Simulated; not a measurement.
# Os: response to strain

Os is deformed so: zz strain of -2 %. What stress and forces result, by LAPW, PAW and all-electron datasets made for the crystal?

Method: DFT PBE, scalar-relativistic.

## Step 1: Starting point

The structure is cubic, space group Fm-3m (No. 225). The conventional cell has a = 3.890 Å, b = 3.890 Å, c = 3.890 Å, α = 90.00°, β = 90.00°, γ = 90.00°. Around Os (site symmetry m-3m) lie 12 Os at 2.75 Å.

As a file:

```
CELL_PARAMETERS angstrom
0.00000 1.94500 1.94500
1.94500 0.00000 1.94500
1.94500 1.94500 0.00000
ATOMIC_POSITIONS crystal
Os 0.00000 0.00000 0.00000
```

## Step 2: The deformed structure

Space group Fm-3m before, I4/mmm after.

## Step 3: LAPW, all electrons

The input, input.yaml:

```yaml
crystal:
  lattice:
    - [0.0, 1.945, 1.9061]
    - [1.945, 0.0, 1.9061]
    - [1.945, 1.945, 0.0]
  atoms:
    - { symbol: Os, position: [0.0, 0.0, 0.0] }
kpoints:
  mp_grid: { grid: [14, 14, 14] }
  band_path:
    path:
      - [0.0, 0.0, 0.0]
      - [0.0, 0.5, 0.5]
      - [0.25, 0.75, 0.5]
      - [0.0, 0.5, 0.0]
      - [0.0, 0.0, 0.0]
      - [0.5, 0.5, 0.0]
      - [0.3801541025, 0.6198458975, 0.0]
      - [-0.3801541025, 0.3801541025, 0.0]
      - [0.0, 0.0, 0.0]
    npoints: 5
scf:
  occupations: { method: fermi_dirac, width: 0.05 }
hamiltonian:
  xc: pbe
  pseudopotentials: { kind: all_electron, lapw: { basis_error: 0.0005 } }
output:
  forces: true
  stress: true
  eigenvalues: true
```

Launch:

```
> dft run input.yaml --threads 1 --pin off --max-ram 3072MiB --backend cpu --events-out ev --progress --plain --runs-dir out
```

Standard output (excerpt; [...] marks lines left out):

```text
LAPW: plane waves up to 8.933 Å⁻¹, error target 5.0e-4 eV per atom; small_component_spin mean_spin; Os in spheres of 1.362 Å, 40 of its electrons in bands, Dirac shells []
[...]
Pseudopotentials: kind: all_electron
Pseudopotential: Os, LAPW, valence charge 40, Koelling and Harmon's equation, gaussian nucleus
Functional definition: PBE
[...]
Crystal: 1 atoms, lattice volume = 14.422 Å³
Basis set: ecut = 304.01911255654363 eV, 169 PW (Γ), exchange–correlation at level 2
Bands: 24, of which v1, the nominal top of the filled ones, is band 20 counted from 1 (19 counted from 0)
Symmetry: 16 space group operations
Space group: I4/mmm (ITA 139), of the structure as read, at distance tolerance 2.4e-5 Å
k-points: 244 of 2744
[...]
SCF iter   1: F=—  HF=-469425.918944 eV  |F-HF|=—  |Δ(HF+E_count)|=         —  Δρ=2.52e-2  dr2=4.03e-2  ethr=1.00e-4  ⟨swp⟩=3.0  Hψ=37400  notcnv=0
[...]
the basis was enlarged: its passes take 157.1 KiB over the memory plan, 1 of 1 planned eigensolver slots
[...]
SCF iter   8: F=-469425.767562 eV  HF=-469425.767562 eV  |F-HF|=7.04e-9  |Δ(HF+E_count)|=   8.33e-8  Δρ=1.49e-5  dr2=2.48e-8  ethr=1.33e-9  ⟨swp⟩=2.0  Hψ=17128  notcnv=0
[...]
NSCF: frozen V_eff on 41 k-points
SCF converged after 8 iterations
Free energy (F): -469425.767562 eV
[...]
E sigma→0 (E₀):  -469425.762637 eV
Entropy (-TS):   -0.009849 eV (-9.849 meV/atom)
Fermi energy:    31.438074 eV
[...]
--- Forces (eV/Å), atoms counted from 1 ---
  atom   1  Os    -0.00000000     0.00000000     0.00000000
[...]
--- Stress (GPa, compression-positive) ---
       -3.993035       0.000000       0.000000
        0.000000      -3.993035       0.000000
        0.000000       0.000000       1.841261
  P = ⅓ Tr σ = -2.0483 GPa (-20.483 kbar)
--- Band table (eV; the first three rows and the last of 244) ---
  k-point 0: bands = ["-235.9238", "-235.9238", "-235.9225", "-235.9125", "-235.9032", "-54.9554", "-15.4964", "-15.4747", "-15.4707", "-15.4707", "-15.4651", "-15.4651", "-15.4620", "-13.8809", "-13.8809", "-13.8768", "20.9161", "28.5209", "28.5209", "28.7983", "31.3506", "31.7107", [...]
[...]
```

Wall time 29 s (1 thread of Arm Neoverse V2, shared host); peak memory 0.48 GiB.

In short: pressure -2.05 GPa; no gap.

## Step 4: Frozen-core PAW

The input, input.yaml:

```yaml
crystal:
  lattice:
    - [0.0, 1.945, 1.9061]
    - [1.945, 0.0, 1.9061]
    - [1.945, 1.945, 0.0]
  atoms:
    - { symbol: Os, position: [0.0, 0.0, 0.0] }
kpoints:
  mp_grid: { grid: [14, 14, 14] }
scf:
  occupations: { method: fermi_dirac, width: 0.05 }
hamiltonian:
  xc: pbe
  pseudopotentials: { kind: paw }
output:
  forces: true
  stress: true
  eigenvalues: true
  efg: { contact_densities: true }
```

Launch:

```
> dft run input.yaml --threads 1 --pin off --max-ram 3072MiB --backend cpu --events-out ev --progress --plain --runs-dir out
```

Standard output (excerpt; [...] marks lines left out):

```text
Os: output.efg is read without spin–orbit coupling, which moves field gradients at and beside such atoms by some per cent and up to a factor of two; PAW files take it under magnetization.noncollinear and magnetization.spin_orbit
[...]
Pseudopotentials: kind: paw
Pseudopotential: Os, paw, valence charge 16, recommended cutoff 420 eV (normal)
Functional definition: PBE
[...]
Crystal: 1 atoms, lattice volume = 14.422 Å³
Basis set: ecut = 420 eV, 283 PW (Γ), exchange–correlation on 40×40×40 points (8 copies of the dense FFT grid, shifted against one another)
Bands: 12, of which v1, the nominal top of the filled ones, is band 8 counted from 1 (7 counted from 0)
Symmetry: 16 space group operations
Space group: I4/mmm (ITA 139), of the structure as read, at distance tolerance 2.4e-5 Å
k-points: 244 of 2744
[...]
SCF converged after 6 iterations
Free energy (F): -11384.401323 eV
[...]
E sigma→0 (E₀):  -11384.396399 eV
Entropy (-TS):   -0.009846 eV (-9.846 meV/atom)
Fermi energy:    24.925502 eV
[...]
--- Forces (eV/Å), atoms counted from 1 ---
  atom   1  Os     0.00000000     0.00000000    -0.00000000
[...]
--- Stress (GPa, compression-positive) ---
       -4.000400       0.000000       0.000000
        0.000000      -4.000400       0.000000
        0.000000       0.000000       1.840956
  P = ⅓ Tr σ = -2.0533 GPa (-20.533 kbar)
--- PAW observables at the nuclei: V_zz in 10²¹ V/m², potentials from the cell's mean, atoms counted from 1 ---
  atom   1  Os V_zz =    -0.003533   η = 0.0000   by run symmetry: allowed
            electrostatic potential = -15468.888001 V   contact ρ = 10311551.667391 e/Å³
--- Band table (eV; the first three rows and the last of 244) ---
  k-point 0: bands = ["-61.4593", "-20.3897", "-20.3897", "-20.3859", "14.3962", "22.0063", "22.0063", "22.2837", "24.8372", "25.1972", "38.3487", "43.6677"]
[...]
```

It took 3.2 s on 1 thread of Arm Neoverse V2, shared host; peak memory 0.35 GiB.

Read from it: pressure -2.05 GPa; no gap.

## Step 5: All-electron PAW on datasets made for the crystal

input.yaml, as its differences from that of step 4:

```diff
@@ -13,3 +13,3 @@
   xc: pbe
-  pseudopotentials: { kind: paw }
+  pseudopotentials: { kind: all_electron, datasets: crystal }
 output:
```

Launch:

```
> dft run input.yaml --threads 1 --pin off --max-ram 3072MiB --backend cpu --events-out ev --progress --plain --runs-dir out
```

Standard output (excerpt; [...] marks lines left out):

```text
[...]
Os: output.efg is read without spin–orbit coupling, which moves field gradients at and beside such atoms by some per cent and up to a factor of two; PAW files take it under magnetization.noncollinear and magnetization.spin_orbit
[...]
Pseudopotentials: kind: all_electron
Pseudopotential: Os, paw, valence charge 30, recommended cutoff 300 eV (normal), Koelling and Harmon's equation, gaussian nucleus
Functional definition: PBE
[...]
Crystal: 1 atoms, lattice volume = 14.422 Å³
Basis set: ecut = 300 eV, 169 PW (Γ), exchange–correlation on 32×32×32 points (8 copies of the dense FFT grid, shifted against one another)
Bands: 8, of which v1, the nominal top of the filled ones, is band 4 counted from 1 (3 counted from 0)
Symmetry: 16 space group operations
Space group: I4/mmm (ITA 139), of the structure as read, at distance tolerance 2.4e-5 Å
k-points: 244 of 2744
[...]
Fermi energy:    31.438056 eV
[...]
  The terms above E_closure are by the made datasets' own strengths, without shells solved beside the bands.
--- Forces (eV/Å), atoms counted from 1 ---
  atom   1  Os    -0.00000000     0.00000000     0.00000000
[...]
--- Stress (GPa, compression-positive) ---
       -3.991828       0.000000       0.000000
        0.000000      -3.991828       0.000000
        0.000000       0.000000       1.842457
  P = ⅓ Tr σ = -2.0471 GPa (-20.471 kbar)
  It holds what live shells' own plane waves past their cutoff add
--- PAW observables at the nuclei: V_zz in 10²¹ V/m², potentials from the cell's mean, atoms counted from 1 ---
  atom   1  Os V_zz =    +0.006220   η = 0.0000   by run symmetry: allowed
            electrostatic potential = -15468.854914 V   contact ρ = 10306063.475074 e/Å³
--- Band table (eV; the first three rows and the last of 244) ---
  k-point 0: bands = ["20.9161", "28.5209", "28.5209", "28.7983", "31.3505", "31.7107", "44.8507"]
[...]
```

It took 10 s on 1 thread of Arm Neoverse V2, shared host; peak memory 0.48 GiB.

Read from it: pressure -2.05 GPa; no gap.

## Step 6: Side by side

Stress (GPa, compression positive):

```csv
method,xx,yy,zz,yz,xz,xy
LAPW,-3.99,-3.99,1.84,0.00,0.00,0.00
PAW,-4.00,-4.00,1.84,0.00,0.00,0.00
crystal datasets,-3.99,-3.99,1.84,0.00,0.00,0.00
```

| method | pressure (GPa) | Vzz Os (10²¹ V/m²) | SCF cycles, all passes |
| --- | --- | --- | --- |
| LAPW | -2.05 | – | 8 |
| PAW | -2.05 | 0.00 | 6 |
| crystal datasets | -2.05 | 0.01 | 7 |

## Step 7: Summary of results

| quantity | value |
| --- | --- |
| pressure | LAPW -2.05, PAW -2.05, crystal datasets -2.05 GPa |
| largest shear or deviatoric stress (LAPW) | 3.89 GPa |

What this shows: The largest part of the stress beyond the pressure is 3.89 GPa in size, in the zz component. No run of the undeformed cell stands beside it, so the pressure holds what the given cell had before the change. PAW: stress within 0.01 GPa of LAPW. Crystal datasets: stress within 0.01 GPa of LAPW. Spin-orbit coupling is left out, though the cell holds Os; in elements this heavy it can shift bands and gaps by tenths of an eV.
